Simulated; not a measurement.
# Si24O47 defect cell: magnetic states

Aim: for Si24O47 defect cell, compare magnetic states; the runs are relaxing the atoms and single point.

Method: DFT PBE, scalar-relativistic, plane waves, PAW, and further levels as typed in the inputs.

## Step 1: The starting structure

Symmetry: P1, No. 1, triclinic system. Conventional cell: a = 9.832 Å, b = 9.832 Å, c = 10.818 Å, α = 90.00°, β = 90.00°, γ = 120.00°. Around Si (site symmetry 1) lie 4 O at 1.61 Å. Around O (site symmetry 1) lie 2 Si at 1.61 Å. Around O (site symmetry 1) lie 1 Si at 1.61 Å. Only part of the 71 independent sites is listed.

The input asks for a charge of +1 e on the cell.

Structure file:

```xyz
71
Lattice="9.8316 0.0000 0.0000 -4.9158 8.5144 0.0000 0.0000 0.0000 10.8182" Properties=species:S:1:pos:R:3 pbc="T T T"
Si    2.6068    0.0000    1.8030
Si   -1.3034    2.2576    3.6061
Si    1.1545    1.9996    0.0000
O    -0.2994    1.7633    4.7654
O     1.0805    3.1163    1.1594
O    -0.7811    3.6348    2.9624
O     1.6768    0.6224    0.6437
O     3.5384    1.1409    2.4467
Si    2.6068    0.0000    7.2121
Si   -1.3034    2.2576    9.0152
Si    1.1545    1.9996    5.4091
O    -0.2994    1.7633   10.1745
O     1.0805    3.1163    6.5685
O    -0.7811    3.6348    8.3715
O     1.6768    0.6224    6.0528
O     2.1585    2.4939    9.6588
O     3.5384    1.1409    7.8558
Si    0.1489    4.2572    1.8030
Si   -3.7613    6.5148    3.6061
Si   -1.3034    6.2568    0.0000
O    -2.7573    6.0205    4.7654
O    -1.3774    7.3735    1.1594
O    -3.2390    7.8920    2.9624
O    -0.7811    4.8796    0.6437
O    -0.2994    6.7511    4.2497
O     1.0805    5.3981    2.4467
Si    0.1489    4.2572    7.2121
Si   -3.7613    6.5148    9.0152
Si   -1.3034    6.2568    5.4091
O    -2.7573    6.0205   10.1745
O    -1.3774    7.3735    6.5685
O    -3.2390    7.8920    8.3715
O    -0.7811    4.8796    6.0528
O    -0.2994    6.7511    9.6588
O     1.0805    5.3981    7.8558
Si    7.5226    0.0000    1.8030
Si    5.0914    2.0196    2.9506
Si    6.0703    1.9996    0.0000
O     4.6164    1.7633    4.7654
O     5.9963    3.1163    1.1594
O     4.1347    3.6348    2.9624
O     6.5926    0.6224    0.6437
O     7.0743    2.4939    4.2497
O     8.4542    1.1409    2.4467
Si    7.5226    0.0000    7.2121
Si    3.6124    2.2576    9.0152
Si    6.0703    1.9996    5.4091
O     4.6164    1.7633   10.1745
O     5.9963    3.1163    6.5685
O     4.1347    3.6348    8.3715
O     6.5926    0.6224    6.0528
O     7.0743    2.4939    9.6588
O     8.4542    1.1409    7.8558
Si    5.0647    4.2572    1.8030
Si    1.1545    6.5148    3.6061
Si    3.6124    6.2568    0.0000
O     2.1585    6.0205    4.7654
O     3.5384    7.3735    1.1594
O     1.6768    7.8920    2.9624
O     4.1347    4.8796    0.6437
O     4.6164    6.7511    4.2497
O     5.9963    5.3981    2.4467
Si    5.0647    4.2572    7.2121
Si    1.1545    6.5148    9.0152
Si    3.6124    6.2568    5.4091
O     2.1585    6.0205   10.1745
O     3.5384    7.3735    6.5685
O     1.6768    7.8920    8.3715
O     4.1347    4.8796    6.0528
O     4.6164    6.7511    9.6588
O     5.9963    5.3981    7.8558
```

The structure rests on an entry of the Crystallography Open Database; cell or positions may have been set otherwise for this series.

## Step 2: Relaxing the atoms: Si24O47 defect cell, moments +, charge +1

Contents of input.yaml:

```yaml
crystal:
  lattice:
    - [9.8316, 0.0, 0.0]
    - [-4.9158, 8.51441536, 0.0]
    - [0.0, 0.0, 10.8182]
  atoms:
    - { symbol: Si, position: [0.26515, 0.0, 0.16666667] }
    - { symbol: Si, position: [0.0, 0.26515, 0.33333333] }
    - { symbol: Si, position: [0.23485, 0.23485, 0.0] }
    - { symbol: O, position: [0.0731, 0.2071, 0.4405] }
    - { symbol: O, position: [0.2929, 0.366, 0.10716667] }
    - { symbol: O, position: [0.134, 0.4269, 0.27383333] }
    - { symbol: O, position: [0.2071, 0.0731, 0.0595] }
    - { symbol: O, position: [0.4269, 0.134, 0.22616667] }
    - { symbol: Si, position: [0.26515, 0.0, 0.66666667] }
    - { symbol: Si, position: [0.0, 0.26515, 0.83333333] }
    - { symbol: Si, position: [0.23485, 0.23485, 0.5], spin: 1.0 }
    - { symbol: O, position: [0.0731, 0.2071, 0.9405] }
    - { symbol: O, position: [0.2929, 0.366, 0.60716667] }
    - { symbol: O, position: [0.134, 0.4269, 0.77383333] }
    - { symbol: O, position: [0.2071, 0.0731, 0.5595] }
    - { symbol: O, position: [0.366, 0.2929, 0.89283333] }
    - { symbol: O, position: [0.4269, 0.134, 0.72616667] }
    - { symbol: Si, position: [0.26515, 0.5, 0.16666667] }
    - { symbol: Si, position: [0.0, 0.76515, 0.33333333] }
    - { symbol: Si, position: [0.23485, 0.73485, 0.0] }
    - { symbol: O, position: [0.0731, 0.7071, 0.4405] }
    - { symbol: O, position: [0.2929, 0.866, 0.10716667] }
    - { symbol: O, position: [0.134, 0.9269, 0.27383333] }
    - { symbol: O, position: [0.2071, 0.5731, 0.0595] }
    - { symbol: O, position: [0.366, 0.7929, 0.39283333] }
    - { symbol: O, position: [0.4269, 0.634, 0.22616667] }
    - { symbol: Si, position: [0.26515, 0.5, 0.66666667] }
    - { symbol: Si, position: [0.0, 0.76515, 0.83333333] }
    - { symbol: Si, position: [0.23485, 0.73485, 0.5] }
    - { symbol: O, position: [0.0731, 0.7071, 0.9405] }
    - { symbol: O, position: [0.2929, 0.866, 0.60716667] }
    - { symbol: O, position: [0.134, 0.9269, 0.77383333] }
    - { symbol: O, position: [0.2071, 0.5731, 0.5595] }
    - { symbol: O, position: [0.366, 0.7929, 0.89283333] }
    - { symbol: O, position: [0.4269, 0.634, 0.72616667] }
    - { symbol: Si, position: [0.76515, 0.0, 0.16666667] }
    - { symbol: Si, position: [0.63646342, 0.23719537, 0.2727395] }
    - { symbol: Si, position: [0.73485, 0.23485, 0.0] }
    - { symbol: O, position: [0.5731, 0.2071, 0.4405] }
    - { symbol: O, position: [0.7929, 0.366, 0.10716667] }
    - { symbol: O, position: [0.634, 0.4269, 0.27383333] }
    - { symbol: O, position: [0.7071, 0.0731, 0.0595] }
    - { symbol: O, position: [0.866, 0.2929, 0.39283333] }
    - { symbol: O, position: [0.9269, 0.134, 0.22616667] }
    - { symbol: Si, position: [0.76515, 0.0, 0.66666667] }
    - { symbol: Si, position: [0.5, 0.26515, 0.83333333] }
    - { symbol: Si, position: [0.73485, 0.23485, 0.5] }
    - { symbol: O, position: [0.5731, 0.2071, 0.9405] }
    - { symbol: O, position: [0.7929, 0.366, 0.60716667] }
    - { symbol: O, position: [0.634, 0.4269, 0.77383333] }
    - { symbol: O, position: [0.7071, 0.0731, 0.5595] }
    - { symbol: O, position: [0.866, 0.2929, 0.89283333] }
    - { symbol: O, position: [0.9269, 0.134, 0.72616667] }
    - { symbol: Si, position: [0.76515, 0.5, 0.16666667] }
    - { symbol: Si, position: [0.5, 0.76515, 0.33333333] }
    - { symbol: Si, position: [0.73485, 0.73485, 0.0] }
    - { symbol: O, position: [0.5731, 0.7071, 0.4405] }
    - { symbol: O, position: [0.7929, 0.866, 0.10716667] }
    - { symbol: O, position: [0.634, 0.9269, 0.27383333] }
    - { symbol: O, position: [0.7071, 0.5731, 0.0595] }
    - { symbol: O, position: [0.866, 0.7929, 0.39283333] }
    - { symbol: O, position: [0.9269, 0.634, 0.22616667] }
    - { symbol: Si, position: [0.76515, 0.5, 0.66666667] }
    - { symbol: Si, position: [0.5, 0.76515, 0.83333333] }
    - { symbol: Si, position: [0.73485, 0.73485, 0.5] }
    - { symbol: O, position: [0.5731, 0.7071, 0.9405] }
    - { symbol: O, position: [0.7929, 0.866, 0.60716667] }
    - { symbol: O, position: [0.634, 0.9269, 0.77383333] }
    - { symbol: O, position: [0.7071, 0.5731, 0.5595] }
    - { symbol: O, position: [0.866, 0.7929, 0.89283333] }
    - { symbol: O, position: [0.9269, 0.634, 0.72616667] }
magnetization:
  spin_polarized: true
total_charge: 1
scf:
  occupations: { method: gaussian, width: 0.02 }
output:
  forces: true
  stress: false
  eigenvalues: true
  populations: true
  write_density: true
  write_potential: true
  elf: true
  volumetric_format: npy
kpoints:
  mp_grid: { grid: [1, 1, 1] }
hamiltonian:
  xc: pbe
relax:
  f_tol: 0.015
  max_steps: 120
```

On the command line:

```bash
$ dft run input.yaml --threads 8 --pin off --max-ram 32768MiB --backend cpu --events-out ev --progress --plain --runs-dir out
```

The program printed:

```text
Warning: RAYON_NUM_THREADS=8 ignored (pool sized by the plan → 8); use --threads N
Engine: dft, aarch64-unknown-linux-gnu
Pseudopotentials: kind: paw
Pseudopotential: Si, paw, valence charge 4, recommended cutoff 420 eV (normal), Si.paw
Pseudopotential: O, paw, valence charge 6, recommended cutoff 420 eV (normal), O.paw
Functional definition: PBE
  parameter kappa = 0.804
  parameter beta = 0.06672455060314922
  exchange = pbe_x(kappa = kappa, mu = beta*pi^2/3)
  correlation = pbe_c(beta = beta)
Crystal: 71 atoms, lattice volume = 905.595 Å³
Basis set: ecut = 420 eV, 17821 PW (Γ), exchange–correlation on 144×144×150 points (8 copies of the dense FFT grid, shifted against one another)
Bands: 260, of which v1, the nominal top of the filled ones, is band 189 counted from 1 (188 counted from 0)
Symmetry: 1 space group operations
Space group: P1 (ITA 1), of the structure as read, at distance tolerance 9.7e-5 Å
Magnetic group: BNS 1.1 (UNI 1), of the structure as read, at distance tolerance 9.7e-5 Å
k-points: 1
Non-local potential: Si, projectors of the file, l = 0: 2, l = 1: 2, l = 2: 2
Non-local potential: O, projectors of the file, l = 0: 2, l = 1: 2, l = 2: 1
PAW form: soft (Blöchl's): semilocal exchange-correlation on the pseudo side does not see the compensation charge
PAW one-centre angular grid: Si, 110 points (default); XC on 64 Gauss nodes
PAW one-centre angular grid: O, 110 points (default); XC on 64 Gauss nodes
Initial density: superposition of atomic densities (chi_scale 0.1, normalization cell, long waves kept (reshape's long-wave potential 0.15 eV rms))
Starting moments: Σ|m| = 1 μB on 1 of 71 sites
Initial wavefunctions: pseudopotential atomic-orbital guess
Functional: x = pbe(κ = 0.804, μ = 0.2195149727645171), c = pbe(β = 0.06672455060314922)
SCF iter   1: F=—  HF=-42050.023789 eV  |F-HF|=—  |Δ(HF+E_count)|=         —  Δρ=6.76e-2 (↑6.76e-2 ↓6.75e-2)  dr2=1.53e2  dr2_m=9.52e-2  M=0.157 μB ∫|m|=0.316 μB  β_m=0.30  ethr=3.10e-3  ⟨swp⟩=6.0  Hψ=2119  notcnv=0  defer=118
preconditioner: auto → Kerker (q_TF=auto, 2.358 Å⁻¹)  [metal: Δε(μ)=0.006 eV  Ē_g=18.010 eV  σ=0.020 eV  W_gap=0.16  n_scr=212 (ndim 8)  ℏωp=24.0 eV  f_vac=0.013  D(μ)=55.32/eV (n_scr^D=562)]
spin=Collinear: Kerker preconditioning applied to the charge; magnetization (m = ρ↑ − ρ↓) channel mixes plain (no charge-response kernel on spin).
SCF iter   2: F=—  HF=-42017.254531 eV  |F-HF|=—  |Δ(HF+E_count)|=    3.28e1  Δρ=3.65e-2 (↑3.65e-2 ↓3.59e-2)  dr2=4.81e1  dr2_m=1.78e-1  M=0.955 μB ∫|m|=1.086 μB  β_m=0.30  ethr=3.10e-3  ⟨swp⟩=3.0  Hψ=974  notcnv=0  defer=134
preconditioner: auto → Resta (q_TF=auto, 2.358 Å⁻¹)  ε∞=2.9  [insulator: Δε(μ)=0.057 eV  Ē_g=17.322 eV  σ=0.020 eV  W_gap=0.96  n_scr=212 (ndim 8)  ℏωp=24.0 eV  f_vac=0.010  D(μ)=7.54/eV (n_scr^D=22)  ε∞_Penn≈2.9]
spin=Collinear: Resta preconditioning applied to the charge; magnetization (m = ρ↑ − ρ↓) channel mixes plain (no charge-response kernel on spin).
SCF iter   3: F=—  HF=-42005.345255 eV  |F-HF|=—  |Δ(HF+E_count)|=    1.19e1  Δρ=1.75e-2 (↑1.69e-2 ↓1.75e-2)  dr2=5.41e0  dr2_m=6.76e-2  M=1.000 μB ∫|m|=1.117 μB  β_m=0.30  ethr=3.10e-3  ⟨swp⟩=3.0  Hψ=883  notcnv=0  defer=134
SCF iter   4: F=—  HF=-42005.092497 eV  |F-HF|=—  |Δ(HF+E_count)|=   2.53e-1  Δρ=7.42e-3 (↑7.42e-3 ↓3.49e-3)  dr2=2.02e0  dr2_m=9.00e-2  M=1.000 μB ∫|m|=1.063 μB  β_m=1.00  ethr=1.44e-3  ⟨swp⟩=3.5  Hψ=619  notcnv=0  defer=132
SCF iter   5: F=—  HF=-42005.032641 eV  |F-HF|=—  |Δ(HF+E_count)|=   5.99e-2  Δρ=3.26e-3 (↑2.87e-3 ↓3.26e-3)  dr2=2.72e-1  dr2_m=1.84e-2  M=1.000 μB ∫|m|=1.052 μB  β_m=0.30  ethr=5.35e-4  ⟨swp⟩=3.5  Hψ=700  notcnv=0  defer=134
SCF iter   6: F=—  HF=-42005.165556 eV  |F-HF|=—  |Δ(HF+E_count)|=   1.33e-1  Δρ=4.08e-3 (↑4.08e-3 ↓1.77e-3)  dr2=2.63e-1  dr2_m=5.29e-2  M=1.000 μB ∫|m|=1.079 μB  β_m=0.30  ethr=7.22e-5  ⟨swp⟩=3.0  Hψ=625  notcnv=0  defer=134
[... 182 lines left out ...]
    - { symbol: O, position: [0.8004237044801001, 0.36464696170986105, 0.6126066879083236] }
    - { symbol: O, position: [0.639338567055002, 0.4307275304459499, 0.778494173417609] }
    - { symbol: O, position: [0.7042582233180864, 0.06460364300084873, 0.5596188097472805] }
    - { symbol: O, position: [0.8677490982628652, 0.29836423601691026, 0.8918628894391498] }
    - { symbol: O, position: [0.9349121226585951, 0.13757589068445306, 0.7211876965551663] }
    - { symbol: Si, position: [0.7596489055990807, 0.49522494919796467, 0.16635472654383548] }
    - { symbol: Si, position: [0.5015842222626525, 0.7682509654115093, 0.3326830039601498] }
    - { symbol: Si, position: [0.7325701941786212, 0.7319798422774211, -0.0007716706491752009] }
    - { symbol: O, position: [0.5648058995793959, 0.7019416913144368, 0.44399334405350344] }
    - { symbol: O, position: [0.7952949019750017, 0.8595378015467635, 0.11123715031388941] }
    - { symbol: O, position: [0.6406680364072532, 0.9333607826278681, 0.2777409819421008] }
    - { symbol: O, position: [0.7046227700910732, 0.5658650216711816, 0.05449113377464802] }
    - { symbol: O, position: [0.8589014417868002, 0.789680854266556, 0.3920980141303431] }
    - { symbol: O, position: [0.9227992238817267, 0.6238331904059369, 0.22917004789896525] }
    - { symbol: Si, position: [0.768214423578031, 0.4998986868805385, 0.6679276665203686] }
    - { symbol: Si, position: [0.502181359804547, 0.7685316619394431, 0.834239838666094] }
    - { symbol: Si, position: [0.7289951352548532, 0.7286214079651191, 0.5019162896365537] }
    - { symbol: O, position: [0.5661464770298006, 0.7030451375324964, 0.944832177241361] }
    - { symbol: O, position: [0.7943088545710086, 0.8595597222127048, 0.6115503438576438] }
    - { symbol: O, position: [0.6422820678199042, 0.9334521310300588, 0.7810192475826654] }
    - { symbol: O, position: [0.7002843252391606, 0.5623384135692518, 0.5572966545947193] }
    - { symbol: O, position: [0.8623048788768294, 0.7960419357943355, 0.8885961447684294] }
    - { symbol: O, position: [0.9329743408039549, 0.6392653139819349, 0.7218851702051267] }
--- Löwdin populations: 71 sites ---
  site symbol       q [e]    m [muB]
     0     Si      2.1976     0.0010
     1     Si      2.1978     0.0036
     2     Si      2.2051     0.0000
     3      O      6.7496     0.0481
     4      O      6.7853     0.0009
     5      O      6.7797     0.0000
     6      O      6.7801     0.0007
     7      O      6.7453     0.0682
     8     Si      2.2047     0.0032
     9     Si      2.2056     0.0003
    10     Si      2.4105     0.2665
    11      O      6.7816     0.0000
    12      O      6.7461     0.0366
    13      O      6.7773     0.0042
    14      O      6.7410     0.0693
    15      O      6.7819     0.0002
    16      O      6.7815     0.0001
    17     Si      2.2115     0.0001
    18     Si      2.2035     0.0000
    19     Si      2.2056     0.0004
    20      O      6.7806    -0.0000
    21      O      6.7774     0.0020
    22      O      6.7821    -0.0003
    23      O      6.7811     0.0001
    24      O      6.7816     0.0001
    25      O      6.7827     0.0004
    26     Si      2.2052     0.0044
    27     Si      2.2052     0.0002
    28     Si      2.2055     0.0002
    29      O      6.7821     0.0006
    30      O      6.7785     0.0005
    31      O      6.7755     0.0054
    32      O      6.7805     0.0000
    33      O      6.7803    -0.0000
    34      O      6.7788     0.0004
    35     Si      2.2053     0.0002
    36     Si      2.4285     0.3170
    37     Si      2.2071     0.0005
    38      O      6.7517     0.0472
    39      O      6.7824     0.0020
    40      O      6.7549     0.0261
    41      O      6.7815     0.0001
    42      O      6.7778     0.0029
    43      O      6.7790     0.0006
    44     Si      2.2094     0.0011
    45     Si      2.2068     0.0000
    46     Si      2.2024     0.0070
    47      O      6.7824     0.0001
    48      O      6.7789    -0.0000
    49      O      6.7813     0.0000
    50      O      6.7794     0.0014
    51      O      6.7776     0.0002
    52      O      6.7869     0.0003
    53     Si      2.2088     0.0068
    54     Si      2.2102    -0.0000
    55     Si      2.2054     0.0002
    56      O      6.7854     0.0005
    57      O      6.7808     0.0000
    58      O      6.7827     0.0001
    59      O      6.7777     0.0004
    60      O      6.7837     0.0001
    61      O      6.7783     0.0025
    62     Si      2.2072     0.0000
    63     Si      2.2051     0.0003
    64     Si      2.2119    -0.0001
    65      O      6.7798     0.0000
    66      O      6.7821     0.0001
    67      O      6.7811     0.0001
    68      O      6.7860     0.0010
    69      O      6.7799     0.0001
    70      O      6.7812     0.0000
  spilling = 0.013611 (of n_electrons = 377.000000)
```

It took 3 min on 8 threads of Arm Neoverse V1, shared host; peak memory 1.6 GiB.

The steps of the relaxation:

```
step  energy from step 1 (eV/cell)  largest force component (eV/Å)
   1                        0.0000                          7.7135
   2                       -1.8048                          5.8905
   3                       -3.2665                          1.7483
   4                       -3.7952                          0.8383
   5                       -4.0474                          0.8368
   6                       -4.3944                          1.8826
   7                       -4.7524                          1.3333
   8                       -5.0116                          0.5913
   9                       -5.2463                          0.2831
  10                       -5.2375                          0.8078
  11                       -5.2866                          0.1208
  12                       -5.2955                          0.2035
  13                       -5.3033                          0.0409
  14                       -5.3038                          0.0654
  15                       -5.3042                          0.0148
  16                       -5.3042                          0.0148
```

Step 1 is the start. Step 10 was tried and not accepted.

Density in a lattice plane of the grid's cell (edges 9.83 and 10.82 Å, at 0.222 of the third edge), which holds Si and O.

Values in e/Å³, 12 rows by 10 columns:
```
0.02 0.06 0.27 0.19 0.03 0.03 0.07 0.25 0.22 0.03
0.25 0.03 0.06 0.05 0.14 0.26 0.03 0.06 0.05 0.10
1.01 0.06 0.01 0.02 0.43 1.03 0.05 0.01 0.03 0.31
0.26 0.14 0.04 0.22 0.32 0.25 0.16 0.05 0.46 0.40
1.07 3.33 0.26 0.80 0.31 1.07 3.63 0.28 1.20 0.35
0.52 2.11 0.13 0.33 0.06 0.44 1.93 0.13 0.30 0.05
0.03 0.07 0.31 0.40 0.03 0.03 0.06 0.27 0.19 0.02
0.18 0.03 0.05 0.07 0.09 0.23 0.03 0.07 0.04 0.09
0.67 0.05 0.01 0.03 0.26 1.05 0.07 0.01 0.03 0.28
0.16 0.19 0.05 0.41 0.41 0.23 0.16 0.04 0.40 0.45
0.93 4.33 0.30 1.17 0.43 0.84 3.86 0.28 1.12 0.45
0.29 1.55 0.14 0.29 0.06 0.36 2.26 0.18 0.29 0.06
```
Columns run along the first of these edges and rows up along the second, over one cell in 10 and 12 even steps from the bottom left corner. Atoms in the plane (fractional): Si at (0.23, 1.00), O at (0.07, 0.55), Si at (0.74, 1.00), O at (0.57, 0.05), Si at (0.73, 0.50), O at (0.57, 0.55).

ELF in the same plane.

Ten even steps from '0' (0.00) to '9' (0.85):
```
1432112210025531122100
0001221100000002211000
5200110003651001100025
8610000027995000000168
9610000038995100000169
5210001114752100144235
1552026763015630389840
9998338985299982499852
9659616751296596177512
9998211210189992212102
3653147510025421122000
0001367620000012210000
4100134201452001100024
7300000015886100000168
7300000016996100000168
2110003422663100033223
1664028985114530279850
8988338986279983389862
8759716862287497168622
7999231210189994212101
```
Columns run along the first of these edges and rows up along the second, over one cell in 22 and 20 even steps from the bottom left corner. Atoms in the plane (fractional): Si at (0.23, 1.00), O at (0.07, 0.55), Si at (0.74, 1.00), O at (0.57, 0.05), Si at (0.73, 0.50), O at (0.57, 0.55).

Both are smooth fields of the valence electrons: close to the nuclei they are not physical.

Spin density (up less down) in a lattice plane of the grid's cell (edges 9.83 and 10.82 Å, at 0.222 of the third edge), which holds Si and O.

Ten even steps from ' ' (0.00 e/Å³) to '@' (0.08 e/Å³):
```
                                            
                                            
                                            
                                            
                                            
                                            
                                            
..::                                        
  ==@@..                                    
  ::++                                      
        ..                                  
      ....                                  
                                            
                                            
                                            
                                            
                                            
                                            
                                            
                                            
```
Columns run along the first of these edges and rows up along the second, over one cell in 22 and 20 even steps from the bottom left corner. Atoms in the plane (fractional): Si at (0.23, 1.00), O at (0.07, 0.55), Si at (0.74, 1.00), O at (0.57, 0.05), Si at (0.73, 0.50), O at (0.57, 0.55).

Maxima of ELF outside the ion cores: 0.97 on the Si–Si line, 1.0 Å from Si; 0.87 beside O, off the lines to its neighbours, 0.6 Å from O; 0.86 on the O–Si line, 0.7 Å from O.

[end of part 1 of 2]
